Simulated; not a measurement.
Write the native input for the program that does the following.

| Property | Result |
| --- | --- |
| Task | density of states |
| Functional | r2SCAN |
| Potentials or basis | built-in PAW |
| Cutoff | 500 eV (not typed: the program's choice for these potentials) |
| k mesh | 8 × 8 × 8 |
| Occupations | fermi-dirac, width 0.02 eV |
| Spin | no spin polarisation |

Crystal: InAg.

```
In Ag
1.0
     3.46479    0.00000    0.00000
     0.00000    3.46479    0.00000
     0.00000    0.00000    3.46479
In Ag
1 1
Direct
  0.49585 0.49984 0.49829
  0.99533 0.99759 0.00769
```

The cell comes from a database or a generator and needn't be the stable form of this composition.

The cell isn't the ideal one: atoms moved at random, drawn with an rms of 0.02 Å.

The input as run:

input.yaml

```yaml
crystal:
  lattice:
    - [3.46478866, 0.0, 0.0]
    - [0.0, 3.46478866, 0.0]
    - [0.0, 0.0, 3.46478866]
  atoms:
    - { symbol: In, position: [0.495849, 0.49984, 0.498294] }
    - { symbol: Ag, position: [0.995325, 0.997594, 0.007687] }
hamiltonian:
  xc: r2scan
  pseudopotentials: { kind: paw }
kpoints:
  mp_grid: { grid: [8, 8, 8] }
scf:
  occupations: { method: fermi_dirac, width: 0.02 }
  n_extra_bands: 6
output:
  forces: true
  stress: true
  eigenvalues: true
  dos: { projected: false, de: 0.05, nscf_kmesh: { grid: [12, 12, 12] } }
  write_density: true
  write_potential: true
  elf: true
  volumetric_format: npy
```

Potentials or basis: built-in PAW.

Run with:

```sh
$ dft run input.yaml --threads 2 --pin off --max-ram 5632MiB --backend cpu --events-out ev --progress --plain --runs-dir out
```

It gave:

```
Pressure                             : -0.4 GPa
Largest force                        : 0.065 eV/Å
Band gap on the k mesh               : none (metal or under the smearing width)
Density of states at the Fermi level : 0.67 states/eV per cell
```

Caveat: the PAW data sets come from PBE, with cores solved anew for the run's functional, which leaves a small shift of forces and pressure.

Run time: 64 s on 2 threads of Arm Neoverse V1, with other jobs on the host, peak memory 0.9 GiB.
